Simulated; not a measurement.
**NbC: stress in a strained cell**

Aim: deform NbC (equal xy, yz and zx engineering shear strains of +3 %) and compute stress, forces and field gradients with LAPW, PAW and all-electron datasets made for the crystal.

Computed with an electronic-structure code (DFT PBE, scalar-relativistic, unless a step's input says otherwise).

## Step 1: Starting point

The structure is cubic, space group Fm-3m (No. 225). Conventional cell: a = 4.400 Å, b = 4.400 Å, c = 4.400 Å, α = 90.00°, β = 90.00°, γ = 90.00°. Nb (site symmetry m-3m) is surrounded by 6 C at 2.20 Å. C (site symmetry m-3m) is surrounded by 6 Nb at 2.20 Å.

Coordinates:

```cif
data_structure
_symmetry_space_group_name_H-M 'Fm-3m'
_symmetry_Int_Tables_number 225
_cell_length_a 4.4000
_cell_length_b 4.4000
_cell_length_c 4.4000
_cell_angle_alpha 90.000
_cell_angle_beta 90.000
_cell_angle_gamma 90.000
_cell_volume 85.18
loop_
_atom_site_label
_atom_site_type_symbol
_atom_site_symmetry_multiplicity
_atom_site_Wyckoff_symbol
_atom_site_fract_x
_atom_site_fract_y
_atom_site_fract_z
_atom_site_occupancy
Nb1 Nb 4 a 0.00000 0.00000 0.00000 1
C1 C 4 b 0.50000 0.00000 0.00000 1
```

The file gives the conventional cell by its symmetry; the runs use the cell typed in the input.

Atoms are numbered in the order of the input: Nb1, C2.

## Step 2: The deformed structure

Space group Fm-3m before, R-3m after.

## Step 3: Full-potential LAPW

File input.yaml:

```yaml
crystal:
  lattice:
    - [0.066, 2.233, 2.233]
    - [2.233, 0.066, 2.233]
    - [2.233, 2.233, 0.066]
  atoms:
    - { symbol: Nb, position: [0.0, 0.0, 0.0] }
    - { symbol: C, position: [0.5, 0.5, 0.5] }
kpoints:
  mp_grid: { grid: [14, 14, 14] }
  band_path:
    path:
      - [0.0, 0.0, 0.0]
      - [0.5, 0.5, 0.5]
      - [0.2428775097, 0.5, 0.7571224903]
      - [-0.2428775097, 0.2428775097, 0.5]
      - [0.0, 0.0, 0.5]
      - [0.0, 0.0, 0.0]
      - [-0.3714387548, 0.0, 0.3714387548]
      - [0.0, 0.3714387548, 0.6285612452]
      - [0.0, 0.5, 0.5]
    npoints: 5
scf:
  occupations: { method: fermi_dirac, width: 0.08 }
hamiltonian:
  xc: pbe
  pseudopotentials: { kind: all_electron, lapw: { basis_error: 0.00025 } }
output:
  forces: true
  stress: true
  eigenvalues: true
```

On the command line:

```sh
$ dft run input.yaml --threads 1 --pin off --max-ram 3072MiB --backend cpu --events-out ev --progress --plain --runs-dir out
```

Standard output (excerpt; [...] marks lines left out):

```text
LAPW: plane waves up to 9.517 Å⁻¹, error target 2.5e-4 eV per atom; small_component_spin mean_spin; C in spheres of 0.974 Å, 6 of its electrons in bands, Dirac shells []; Nb in spheres of 1.226 Å, 31 of its electrons in bands, Dirac shells []
[...]
Pseudopotentials: kind: all_electron
Pseudopotential: Nb, LAPW, valence charge 31, Koelling and Harmon's equation, gaussian nucleus
Pseudopotential: C, LAPW, valence charge 6, Koelling and Harmon's equation, gaussian nucleus
Functional definition: PBE
[...]
Crystal: 2 atoms, lattice volume = 21.282 Å³
Basis set: ecut = 345.1119914103656 eV, 325 PW (Γ), exchange–correlation at level 2
Bands: 23, of which v1, the nominal top of the filled ones, is band 19 counted from 1 (18 counted from 0)
Symmetry: 12 space group operations
Space group: R-3m (ITA 166), of the structure as read, at distance tolerance 2.8e-5 Å
k-points: 288 of 2744
[...]
SCF iter   1: F=—  HF=-104987.254794 eV  |F-HF|=—  |Δ(HF+E_count)|=         —  Δρ=1.85e-1  dr2=9.23e0  ethr=2.50e-2  ⟨swp⟩=2.0  Hψ=42250  notcnv=0
[...]
the basis was enlarged: its passes take 245.8 KiB over the memory plan, 1 of 1 planned eigensolver slots
[...]
SCF iter  10: F=-104983.575640 eV  HF=-104983.575640 eV  |F-HF|=2.62e-10  |Δ(HF+E_count)|=   5.47e-8  Δρ=3.95e-6  dr2=2.77e-9  ethr=6.82e-10  ⟨swp⟩=2.0  Hψ=21561  notcnv=0
[...]
NSCF: frozen V_eff on 41 k-points
SCF converged after 10 iterations
Free energy (F): -104983.575640 eV
[...]
E sigma→0 (E₀):  -104983.568899 eV
Entropy (-TS):   -0.013480 eV (-6.740 meV/atom)
Fermi energy:    21.744969 eV
[...]
--- Forces (eV/Å), atoms counted from 1 ---
  atom   1  Nb     0.00000000     0.00000000     0.00000000
  atom   2  C      0.00000000    -0.00000000     0.00000000
[...]
--- Stress (GPa, compression-positive) ---
       19.787286      -5.578411      -5.578411
       -5.578411      19.787286      -5.578411
       -5.578411      -5.578411      19.787286
  P = ⅓ Tr σ = 19.7873 GPa (197.873 kbar)
--- Band table (eV; the first three rows and the last of 288) ---
[...]
```

Wall time 83 s (1 thread of Intel Xeon Platinum 8375C at 2.90GHz (Ice Lake), shared host); peak memory 1 GiB.

This run gives: pressure 19.79 GPa; no gap.

## Step 4: PAW on the default files

File input.yaml:

```yaml
crystal:
  lattice:
    - [0.066, 2.233, 2.233]
    - [2.233, 0.066, 2.233]
    - [2.233, 2.233, 0.066]
  atoms:
    - { symbol: Nb, position: [0.0, 0.0, 0.0] }
    - { symbol: C, position: [0.5, 0.5, 0.5] }
kpoints:
  mp_grid: { grid: [14, 14, 14] }
scf:
  occupations: { method: fermi_dirac, width: 0.08 }
hamiltonian:
  xc: pbe
  pseudopotentials: { kind: paw }
output:
  forces: true
  stress: true
  eigenvalues: true
  efg: { contact_densities: true }
```

On the command line:

```sh
$ dft run input.yaml --threads 1 --pin off --max-ram 3072MiB --backend cpu --events-out ev --progress --plain --runs-dir out
```

Standard output (excerpt; [...] marks lines left out):

```text
Nb: output.efg is read without spin–orbit coupling, which moves field gradients at and beside such atoms by some per cent and up to a factor of two; PAW files take it under magnetization.noncollinear and magnetization.spin_orbit
[...]
Pseudopotentials: kind: paw
Pseudopotential: Nb, paw, valence charge 13, recommended cutoff 420 eV (normal)
Pseudopotential: C, paw, valence charge 4, recommended cutoff 420 eV (normal)
[... 1 set-up line as earlier in the session ...]
[...]
Crystal: 2 atoms, lattice volume = 21.282 Å³
Basis set: ecut = 420 eV, 423 PW (Γ), exchange–correlation on 48×48×48 points (8 copies of the dense FFT grid, shifted against one another)
Bands: 13, of which v1, the nominal top of the filled ones, is band 9 counted from 1 (8 counted from 0)
[... 2 set-up lines as earlier in the session ...]
k-points: 288 of 2744
[...]
  atom   1  Nb     0.00000000    -0.00000000     0.00000000
  atom   2  C     -0.00000000     0.00000000     0.00000000
[...]
--- Stress (GPa, compression-positive) ---
       19.823366      -5.574882      -5.574882
       -5.574882      19.823366      -5.574882
       -5.574882      -5.574882      19.823366
  P = ⅓ Tr σ = 19.8234 GPa (198.234 kbar)
--- PAW observables at the nuclei: V_zz in 10²¹ V/m², potentials from the cell's mean, atoms counted from 1 ---
  atom   1  Nb V_zz =    +0.536073   η = 0.0000   by run symmetry: allowed
            electrostatic potential = -6145.676029 V   contact ρ = 540910.765671 e/Å³
  atom   2  C  V_zz =    +0.042576   η = 0.0000   by run symmetry: allowed
            electrostatic potential = -427.784695 V   contact ρ = 869.326023 e/Å³
--- Band table (eV; the first three rows and the last of 288) ---
  k-point 0: bands = ["-35.8325", "-11.5658", "-11.4853", "-11.4853", "6.1299", "18.0108", "18.6057", "18.6057", "19.3258", "19.6713", "19.6713", "20.2487", "20.2487", "28.0389", "29.7890", "42.4614", "42.9820"]
[...]
```

It took 7.1 s on 1 thread of Intel Xeon Platinum 8375C at 2.90GHz (Ice Lake), shared host; peak memory 0.44 GiB.

This run gives: pressure 19.82 GPa; no gap; Vzz Nb1 0.54 (η = 0.00), C2 0.04 (η = 0.00) (10²¹ V/m²).

## Step 5: All-electron PAW on datasets made for the crystal

Changes to input.yaml since step 4:

```diff
@@ -14,3 +14,3 @@
   xc: pbe
-  pseudopotentials: { kind: paw }
+  pseudopotentials: { kind: all_electron, datasets: crystal }
 output:
```

On the command line:

```sh
$ dft run input.yaml --threads 1 --pin off --max-ram 3072MiB --backend cpu --events-out ev --progress --plain --runs-dir out
```

Standard output (excerpt; [...] marks lines left out):

```text
[...]
band count auto-derived: 15 (N_el = 17.0; filled up to band 9; 13 by the electrons, moments and atoms)
Nb: output.efg is read without spin–orbit coupling, which moves field gradients at and beside such atoms by some per cent and up to a factor of two; PAW files take it under magnetization.noncollinear and magnetization.spin_orbit
[...]
[... 1 set-up line as earlier in the session ...]
Pseudopotential: Nb, paw, valence charge 13, recommended cutoff 340 eV (normal), Koelling and Harmon's equation, gaussian nucleus
Pseudopotential: C, paw, valence charge 4, recommended cutoff 340 eV (normal), Koelling and Harmon's equation, gaussian nucleus
[... 1 set-up line as earlier in the session ...]
[...]
Crystal: 2 atoms, lattice volume = 21.282 Å³
Basis set: ecut = 340 eV, 307 PW (Γ), exchange–correlation on 40×40×40 points (8 copies of the dense FFT grid, shifted against one another)
[...]
--- Forces (eV/Å), atoms counted from 1 ---
  atom   1  Nb    -0.00000000     0.00000000     0.00000000
  atom   2  C      0.00000000    -0.00000000    -0.00000000
[...]
--- Stress (GPa, compression-positive) ---
       19.788607      -5.578543      -5.578543
       -5.578543      19.788607      -5.578543
       -5.578543      -5.578543      19.788607
  P = ⅓ Tr σ = 19.7886 GPa (197.886 kbar)
--- PAW observables at the nuclei: V_zz in 10²¹ V/m², potentials from the cell's mean, atoms counted from 1 ---
  atom   1  Nb V_zz =    +0.534658   η = 0.0000   by run symmetry: allowed
            electrostatic potential = -6145.719541 V   contact ρ = 540970.524687 e/Å³
  atom   2  C  V_zz =    +0.035327   η = 0.0000   by run symmetry: allowed
            electrostatic potential = -427.785775 V   contact ρ = 869.475596 e/Å³
--- Band table (eV; the first three rows and the last of 288) ---
  k-point 0: bands = ["-33.9291", "-9.6598", "-9.5793", "-9.5793", "8.0362", "19.9154", "20.5106", "20.5106", "21.2303", "21.5761", "21.5761", "22.1518", "22.1518", "29.9605"]
[...]
```

Wall time 27 s (1 thread of Intel Xeon Platinum 8375C at 2.90GHz (Ice Lake), shared host); peak memory 0.69 GiB.

In short: pressure 19.79 GPa; no gap; Vzz Nb1 0.53 (η = 0.00), C2 0.04 (η = 0.00) (10²¹ V/m²).

## Step 6: Side by side

Stress (GPa, compression positive):

| method | xx | yy | zz | yz | xz | xy |
| --- | --- | --- | --- | --- | --- | --- |
| LAPW | 19.79 | 19.79 | 19.79 | -5.58 | -5.58 | -5.58 |
| PAW | 19.82 | 19.82 | 19.82 | -5.57 | -5.57 | -5.57 |
| crystal datasets | 19.79 | 19.79 | 19.79 | -5.58 | -5.58 | -5.58 |

| method | pressure (GPa) | Vzz Nb1 (10²¹ V/m²) | Vzz C2 (10²¹ V/m²) | SCF cycles, all passes |
| --- | --- | --- | --- | --- |
| LAPW | 19.79 | – | – | 10 |
| PAW | 19.82 | 0.54 | 0.04 | 6 |
| crystal datasets | 19.79 | 0.53 | 0.04 | 9 |

## Step 7: Results

| quantity | value |
| --- | --- |
| pressure | LAPW 19.79, PAW 19.82, crystal datasets 19.79 GPa |
| largest shear or deviatoric stress (LAPW) | 5.58 GPa |

What this shows: The largest part of the stress beyond the pressure is 5.58 GPa in size; the atoms are carried along and not relaxed. No run of the undeformed cell stands beside it, so the pressure holds what the given cell had before the change. PAW: stress within 0.04 GPa of LAPW. Crystal datasets: stress within 0.01 GPa of LAPW.
